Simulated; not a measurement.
# O interstitial in CaO, part 2 of 2

What does an O interstitial cost in CaO, and how do its neighbours move? It is set in a cell of 32 host atoms, in the charges 0, -1, -2.

DFT PBE, scalar-relativistic, plane waves, PAW. The steps go on from the part before.

## Step 8: More of the same log: O interstitial, charge -1, atoms relaxed at the host's cell

Output, continued (excerpt; [...] marks lines left out):

```text
[...]
--- Relaxed structure (4 steps of the walk, 4 accepted, 0 SCFs on fresh bases) ---
  F+E_penalty+E_count = -38756.83867866 eV   max|allowed force component| = 7.298e-3 eV/Å
  atoms:
    - { symbol: Ca, position: [0.0015160892234573065, 0.254157511655019, 0.7499999999999999] }
    - { symbol: Ca, position: [0.7499999999999999, 0.25415751165501904, 1.0015160892234574] }
[...]
    20      O      7.3339     0.0070
    21      O      7.2581     0.1268
    22      O      7.3339     0.0070
    23      O      7.3339     0.0070
    24      O      7.3339     0.0070
    25      O      7.2581     0.1268
    26      O      7.2581     0.1268
    27      O      7.2581     0.1268
    28      O      7.3339     0.0070
    29      O      7.3339     0.0070
    30      O      7.3339     0.0070
    31      O      7.3339     0.0070
    32      O      7.0852     0.4438
  spilling = 0.020119 (of n_electrons = 263.000000)
```

Wall time 79 s (4 threads of Arm Neoverse V1, shared host); peak memory 1.6 GiB.

Relaxation path:

```tsv
step	energy from step 1 (eV/cell)	largest force component (eV/Å)
1	0.0000	0.4012
2	-0.1174	0.1180
3	-0.1517	0.0533
4	-0.1545	0.0073
```

Step 1 is the start.

The largest move, 0.06 Å, is shared by several atoms, O28 among them.

Total moment 1.00 μB. The largest moments inside atomic spheres (μB): O33 (0.40).

The maps below use the cell's axes, with the origin moved to put the defect at the centre.

Density in a lattice plane of the grid's cell (edges 8.37 and 8.37 Å, at 0.512 of the third edge), which holds Ca and O.

Ten even steps from ' ' (0.03 e/Å³) to '@' (7.26 e/Å³):
```
        ..----..                ..--==::        
                          ....                  
..::..                ..++**::                  
**##==..            ..++@@##::                --
%%##--              ..--==::                ..++
++--                                        ..--
                                                
            ..::..      ......        ......    
          --####--    ::****--      ::**##--    
        ::**@@##::  ..++@@##::    ..==@@##::    
        ..==++::    ..--==::        --==::      
                                                
......                  ..::..                  
++**--                ::****--                ..
@@##::              ..++@@##--              ..==
==::                ..==++--..              ..--
                      ....                      
            ......                  ..::::      
          ::####::                --####==..    
        ..++@@**..              ..**%%##--      
```
Columns run along the first of these edges and rows up along the second, over one cell in 24 and 20 even steps from the bottom left corner. Atoms in the plane (fractional): Ca at (0.26, 0.51), Ca at (0.02, 0.76), Ca at (0.76, 0.02), Ca at (0.51, 0.26), O at (0.02, 0.26), O at (0.81, 0.51), O at (0.51, 0.81), O at (0.26, 0.02), O at (0.51, 0.51).

ELF in the same plane.

Values, 12 rows by 12 columns:
```
0.03 0.09 0.54 0.77 0.35 0.12 0.67 0.54 0.30 0.70 0.10 0.05
0.84 0.82 0.07 0.12 0.06 0.70 0.59 0.81 0.22 0.02 0.05 0.10
0.78 0.84 0.03 0.03 0.21 0.80 0.74 0.68 0.11 0.03 0.02 0.70
0.74 0.13 0.04 0.03 0.06 0.20 0.12 0.12 0.06 0.11 0.22 0.30
0.05 0.03 0.17 0.83 0.81 0.17 0.79 0.80 0.12 0.68 0.81 0.54
0.07 0.03 0.83 0.77 0.78 0.65 0.36 0.79 0.12 0.74 0.59 0.67
0.21 0.18 0.45 0.74 0.07 0.64 0.65 0.17 0.20 0.80 0.70 0.12
0.82 0.81 0.22 0.02 0.03 0.07 0.78 0.81 0.06 0.21 0.06 0.35
0.41 0.81 0.35 0.03 0.02 0.74 0.77 0.83 0.03 0.03 0.12 0.77
0.81 0.51 0.05 0.35 0.22 0.45 0.83 0.17 0.04 0.03 0.07 0.54
0.19 0.05 0.51 0.81 0.81 0.18 0.03 0.03 0.13 0.84 0.82 0.09
0.03 0.19 0.81 0.41 0.82 0.21 0.07 0.05 0.74 0.78 0.84 0.03
```
Columns run along the first of these edges and rows up along the second, over one cell in 12 and 12 even steps from the bottom left corner. Atoms in the plane (fractional): Ca at (0.26, 0.51), Ca at (0.02, 0.76), Ca at (0.76, 0.02), Ca at (0.51, 0.26), O at (0.02, 0.26), O at (0.81, 0.51), O at (0.51, 0.81), O at (0.26, 0.02), O at (0.51, 0.51).

Both are smooth fields of the valence electrons: close to the nuclei they are not physical.

Spin density (up less down) in a lattice plane of the grid's cell (edges 8.37 and 8.37 Å, at 0.512 of the third edge), which holds Ca and O.

Ten even steps from '0' (0.00 e/Å³) to '9' (0.55 e/Å³):
```
000000000000000000000000
000000000000000000000000
000000000000320000000000
000000000000220000000000
000000000001310000000000
000000000000000000000000
000000000000000000000000
000000000000010000000000
000000000002672000120100
000000000015972000334100
000000000013420000000000
000000000000000000000000
000000000000000000000000
000000000000000000000000
000000000000000000000000
000000000000000000000000
000000000000000000000000
000000000000000000000000
000000000000000000000000
000000000000000000000000
```
Columns run along the first of these edges and rows up along the second, over one cell in 24 and 20 even steps from the bottom left corner. Atoms in the plane (fractional): Ca at (0.26, 0.51), Ca at (0.02, 0.76), Ca at (0.76, 0.02), Ca at (0.51, 0.26), O at (0.02, 0.26), O at (0.81, 0.51), O at (0.51, 0.81), O at (0.26, 0.02), O at (0.51, 0.51).

Outside the cores ELF peaks at 0.84 in the shell around O, 0.6 Å from O.

## Step 9: A run with other settings

input.yaml

```yaml
crystal:
  lattice:
    - [-4.8307861657, 4.8307861657, -4.8307861657]
    - [4.8307861657, -4.8307861657, -4.8307861657]
    - [-4.8307861657, -4.8307861657, 4.8307861657]
  atoms:
    - { symbol: Ca, position: [0.0015160892, 0.2541575117, 0.75] }
    - { symbol: Ca, position: [0.75, 0.2541575117, 1.0015160892] }
    - { symbol: Ca, position: [0.4973585776, 0.2458424883, 0.2458424883] }
    - { symbol: Ca, position: [0.2541575117, 0.0015160892, 0.75] }
    - { symbol: Ca, position: [0.2458424883, 0.2458424883, 0.4973585776] }
    - { symbol: Ca, position: [1.0048939524, 1.0048939524, 1.0048939524], spin: 0.111 }
    - { symbol: Ca, position: [0.75, 0.0015160892, 0.2541575117] }
    - { symbol: Ca, position: [0.4951060476, 0.75, 0.75], spin: 0.111 }
    - { symbol: Ca, position: [0.4984839108, 0.0026414224, 0.4984839108] }
    - { symbol: Ca, position: [0.2541575117, 0.75, 1.0015160892] }
    - { symbol: Ca, position: [0.0015160892, 0.75, 0.2541575117] }
    - { symbol: Ca, position: [0.75, 0.4951060476, 0.75], spin: 0.111 }
    - { symbol: Ca, position: [0.75, 0.75, 0.4951060476], spin: 0.111 }
    - { symbol: Ca, position: [0.4984839108, 0.4984839108, 1.0026414224] }
    - { symbol: Ca, position: [0.2458424883, 0.4973585776, 0.2458424883] }
    - { symbol: Ca, position: [0.0026414224, 0.4984839108, 0.4984839108] }
    - { symbol: O, position: [0.75, 0.2537811964, 0.4975216296] }
    - { symbol: O, position: [0.4975216296, 0.2537811964, 0.75] }
    - { symbol: O, position: [0.2462188036, 0.2462188036, -0.0062595668] }
    - { symbol: O, position: [0.0024783704, 0.0024783704, 0.5062595668] }
    - { symbol: O, position: [-0.0062595668, 0.2462188036, 0.2462188036] }
    - { symbol: O, position: [0.75, 0.0438673678, 0.75], spin: 0.111 }
    - { symbol: O, position: [0.5062595668, 0.0024783704, 0.0024783704] }
    - { symbol: O, position: [0.2537811964, 0.75, 0.4975216296] }
    - { symbol: O, position: [0.2462188036, -0.0062595668, 0.2462188036] }
    - { symbol: O, position: [0.0438673678, 0.75, 0.75], spin: 0.111 }
    - { symbol: O, position: [0.75, 0.75, 0.0438673678], spin: 0.111 }
    - { symbol: O, position: [0.4561326322, 0.4561326322, 0.4561326322], spin: 0.111 }
    - { symbol: O, position: [0.4975216296, 0.75, 0.2537811964] }
    - { symbol: O, position: [0.2537811964, 0.4975216296, 0.75] }
    - { symbol: O, position: [0.0024783704, 0.5062595668, 0.0024783704] }
    - { symbol: O, position: [0.75, 0.4975216296, 0.2537811964] }
    - { symbol: O, position: [0.75, 0.75, 0.75], spin: 0.111 }
  host:
    lattice:
      - [0.0, 2.4153930828, 2.4153930828]
      - [2.4153930828, 0.0, 2.4153930828]
      - [2.4153930828, 2.4153930828, 0.0]
    atoms:
      - { symbol: Ca, position: [0.0, 0.0, 0.0] }
      - { symbol: O, position: [0.5, 0.5, 0.5] }
total_charge: 4
basis:
  ecutwfc: 420
  xc_grid: 2
kpoints:
  mp_grid: { grid: [2, 2, 2], shift: [0.5, 0.5, 0.5] }
hamiltonian:
  xc: pbe
scf:
  occupations: { method: gaussian, width: 0.01 }
  max_iter: 100
output:
  forces: true
  eigenvalues: true
magnetization:
  spin_polarized: true
```

Run with:

```bash
> dft run input.yaml --threads 4 --pin off --max-ram 6144MiB --backend cpu --events-out ev --progress --plain --runs-dir out
```

Standard output (excerpt; [...] marks lines left out):

```text
Warning: RAYON_NUM_THREADS=4 ignored (pool sized by the plan → 4); use --threads N
[...]
Pseudopotentials: kind: paw
Pseudopotential: Ca, paw, valence charge 10, recommended cutoff 420 eV (normal), Ca.paw
Pseudopotential: O, paw, valence charge 6, recommended cutoff 420 eV (normal), O.paw
Functional definition: PBE
[...]
Crystal: 33 atoms, lattice volume = 450.934 Å³
[...]
Fermi energy:    7.178106 eV
[...]
--- Forces (eV/Å), atoms counted from 1 ---
  atom   1  Ca    -0.06190071     0.06190071    -0.49824202
  atom   2  Ca    -0.06190071    -0.49824202     0.06190071
  atom   3  Ca    -0.06190071     0.49824202    -0.06190071
  atom   4  Ca     0.06190071    -0.06190071    -0.49824202
  atom   5  Ca    -0.06190071    -0.06190071     0.49824202
  atom   6  Ca    -0.67168493    -0.67168493    -0.67168493
  atom   7  Ca     0.06190071    -0.49824202    -0.06190071
  atom   8  Ca     0.67168493    -0.67168493     0.67168493
[...]
--- Band table (eV) ---
[...]
```

It took 30 s on 4 threads of Arm Neoverse V1, shared host; peak memory 1.6 GiB.

## Step 10: Checking the result

The program finished normally. Convergence says nothing about whether the input makes sense.

The suspect setting: total_charge is 4. With this charge the calculation describes a differently charged system.

The way back: set total_charge to -1.

```tsv
run	ending	energy change	gap (eV)	abs. moment (μB)	force (eV/Å)	cycles	time
step 6	converged	-	0.00	1.09	0.01	-	79 s
altered	converged	not comparable	0.00	3.26	1.24	23	30 s
```

A change of charge puts the total energy on another scale; the absolute moment goes from 1.09 to 3.26 μB and the largest force goes from 0.01 to 1.24 eV/Å. A charged periodic cell is neutralised by a uniform background, so its energy and pressure also depend on the cell's size.

## Step 11: Charge state -2


input.yaml

```yaml
crystal:
  lattice:
    - [-4.8307861657, 4.8307861657, -4.8307861657]
    - [4.8307861657, -4.8307861657, -4.8307861657]
    - [-4.8307861657, -4.8307861657, 4.8307861657]
  atoms:
    - { symbol: Ca, position: [0.0015160892, 0.2541575117, 0.75] }
    - { symbol: Ca, position: [0.75, 0.2541575117, 1.0015160892] }
    - { symbol: Ca, position: [0.4973585776, 0.2458424883, 0.2458424883] }
    - { symbol: Ca, position: [0.2541575117, 0.0015160892, 0.75] }
    - { symbol: Ca, position: [0.2458424883, 0.2458424883, 0.4973585776] }
    - { symbol: Ca, position: [1.0048939524, 1.0048939524, 1.0048939524] }
    - { symbol: Ca, position: [0.75, 0.0015160892, 0.2541575117] }
    - { symbol: Ca, position: [0.4951060476, 0.75, 0.75] }
    - { symbol: Ca, position: [0.4984839108, 0.0026414224, 0.4984839108] }
    - { symbol: Ca, position: [0.2541575117, 0.75, 1.0015160892] }
    - { symbol: Ca, position: [0.0015160892, 0.75, 0.2541575117] }
    - { symbol: Ca, position: [0.75, 0.4951060476, 0.75] }
    - { symbol: Ca, position: [0.75, 0.75, 0.4951060476] }
    - { symbol: Ca, position: [0.4984839108, 0.4984839108, 1.0026414224] }
    - { symbol: Ca, position: [0.2458424883, 0.4973585776, 0.2458424883] }
    - { symbol: Ca, position: [0.0026414224, 0.4984839108, 0.4984839108] }
    - { symbol: O, position: [0.75, 0.2537811964, 0.4975216296] }
    - { symbol: O, position: [0.4975216296, 0.2537811964, 0.75] }
    - { symbol: O, position: [0.2462188036, 0.2462188036, -0.0062595668] }
    - { symbol: O, position: [0.0024783704, 0.0024783704, 0.5062595668] }
    - { symbol: O, position: [-0.0062595668, 0.2462188036, 0.2462188036] }
    - { symbol: O, position: [0.75, 0.0438673678, 0.75] }
    - { symbol: O, position: [0.5062595668, 0.0024783704, 0.0024783704] }
    - { symbol: O, position: [0.2537811964, 0.75, 0.4975216296] }
    - { symbol: O, position: [0.2462188036, -0.0062595668, 0.2462188036] }
    - { symbol: O, position: [0.0438673678, 0.75, 0.75] }
    - { symbol: O, position: [0.75, 0.75, 0.0438673678] }
    - { symbol: O, position: [0.4561326322, 0.4561326322, 0.4561326322] }
    - { symbol: O, position: [0.4975216296, 0.75, 0.2537811964] }
    - { symbol: O, position: [0.2537811964, 0.4975216296, 0.75] }
    - { symbol: O, position: [0.0024783704, 0.5062595668, 0.0024783704] }
    - { symbol: O, position: [0.75, 0.4975216296, 0.2537811964] }
    - { symbol: O, position: [0.75, 0.75, 0.75] }
  host:
    lattice:
      - [0.0, 2.4153930828, 2.4153930828]
      - [2.4153930828, 0.0, 2.4153930828]
      - [2.4153930828, 2.4153930828, 0.0]
    atoms:
      - { symbol: Ca, position: [0.0, 0.0, 0.0] }
      - { symbol: O, position: [0.5, 0.5, 0.5] }
total_charge: -2
basis:
  ecutwfc: 420
  xc_grid: 2
kpoints:
  mp_grid: { grid: [2, 2, 2], shift: [0.5, 0.5, 0.5] }
hamiltonian:
  xc: pbe
scf:
  occupations: { method: gaussian, width: 0.01 }
output:
  forces: true
  stress: false
  eigenvalues: true
  charged_corrections:
    defect_position: [0.75, 0.75, 0.75]
    epsilon: [[16.7363, 0.0, 0.0], [0.0, 16.7363, 0.0], [0.0, 0.0, 16.7363]]
relax:
  adjacent_minimum: "off"
  f_tol: 0.025
  max_steps: 45
```

Run with:

```bash
> dft run input.yaml --threads 4 --pin off --max-ram 6144MiB --backend cpu --events-out ev --progress --plain --runs-dir out
```

Standard output (excerpt; [...] marks lines left out):

```text
Warning: RAYON_NUM_THREADS=4 ignored (pool sized by the plan → 4); use --threads N
[...]
Pseudopotentials: kind: paw
Pseudopotential: Ca, paw, valence charge 10, recommended cutoff 420 eV (normal), Ca.paw
Pseudopotential: O, paw, valence charge 6, recommended cutoff 420 eV (normal), O.paw
Functional definition: PBE
[...]
Crystal: 33 atoms, lattice volume = 450.934 Å³
[...]
Free energy (F): -38748.365304 eV
[...]
E sigma→0 (E₀):  -38748.365304 eV
Fermi energy:    10.130400 eV
[...]
--- Forces (eV/Å), atoms counted from 1 ---
  atom   1  Ca     0.00213731    -0.00213731    -0.01633832
  atom   2  Ca     0.00213731    -0.01633832    -0.00213731
  atom   3  Ca     0.00213731     0.01633832     0.00213731
  atom   4  Ca    -0.00213731     0.00213731    -0.01633832
  atom   5  Ca     0.00213731     0.00213731     0.01633832
  atom   6  Ca    -0.02461968    -0.02461968    -0.02461968
  atom   7  Ca    -0.00213731    -0.01633832     0.00213731
```

## Step 12: The output, continued: O interstitial, charge -2, atoms relaxed at the host's cell

Output, continued (excerpt; [...] marks lines left out):

```text
  atom   8  Ca     0.02461968    -0.02461968     0.02461968
  atom   9  Ca     0.01633832    -0.00213731    -0.00213731
  atom  10  Ca    -0.01633832     0.00213731    -0.00213731
  atom  11  Ca    -0.01633832    -0.00213731     0.00213731
  atom  12  Ca    -0.02461968     0.02461968     0.02461968
  atom  13  Ca     0.02461968     0.02461968    -0.02461968
  atom  14  Ca    -0.00213731    -0.00213731     0.01633832
[...]
    - { symbol: O, position: [0.4468276405424334, 0.4468276405424334, 0.4468276405424334] }
    - { symbol: O, position: [0.4959672089525015, 0.75, 0.2542790418730637] }
    - { symbol: O, position: [0.25427904187306366, 0.49596720895250146, 0.75] }
    - { symbol: O, position: [0.004032791047498652, 0.5083118329205623, 0.004032791047498652] }
    - { symbol: O, position: [0.75, 0.4959672089525015, 0.2542790418730637] }
    - { symbol: O, position: [0.7499999999999999, 0.7499999999999999, 0.7499999999999999] }
```

Run time: 31 s. Hardware: 4 threads of Arm Neoverse V1, shared host; peak memory 1 GiB.

Relaxation path:

```tsv
step	energy from step 1 (eV/cell)	largest force component (eV/Å)
1	0.0000	0.6392
2	-0.1565	0.3542
3	-0.2830	0.0247
4	-0.2830	0.0246
```

Step 1 is the start. Step 4 solves the same geometry again.

The largest move, 0.08 Å, is shared by several atoms, O28 among them.

## Step 13: Formation energy and levels

| charge | E(defect cell) - E(host) (eV) | formation energy (eV) | moment over the host's (μB) | largest move (Å) | neighbours |
| --- | --- | --- | --- | --- | --- |
| 0 | -561.269 | 3.70 | 0.00 | 0.30 | 4 Ca at 2.17 Å, 4 O at 2.39 Å |
| -1 | -553.277 | n/a | 1.00 | 0.37 | 4 Ca at 2.13 Å, 4 O at 2.46 Å |
| -2 | -544.806 | n/a | 0.00 | 0.44 | 4 Ca at 2.08 Å, 4 O at 2.54 Å |

Atoms are taken from and returned to the elements' standard states: O -564.968 eV an atom at this level. The charged cells could not be placed against the host's band edges, so their energies stand uncorrected.

## Step 14: Results

This closing draws on all 2 parts.

| quantity | value |
| --- | --- |
| formation energy, neutral | 3.70 eV |
| nearest atoms after relaxation, one image of each, neutral | 4 Ca at 2.17 Å, 4 O at 2.39 Å |
| step 5, run with occupations.method tetrahedron_uncorrected, lower_state_search standard, width left out (against step 3) | +0.3 meV/atom |
| step 9, run with total_charge 4 (against step 6) | converged, 23 SCF cycles; not a sound result |

Forming the neutral defect takes 3.70 eV with the elements as reservoirs. Spin polarisation was off in the neutral run, so a moment could not show there. A cell of 32 sites leaves finite-size errors of tenths of an eV, or more where the defect fills or empties host bands. A distortion of lower symmetry was not tried. Where the defect's electrons or holes spill into a band, band filling in so small a cell adds more. With holes in the anion's p shell and no spin polarisation, a magnetic state may well lie lower, so these values are doubtful.
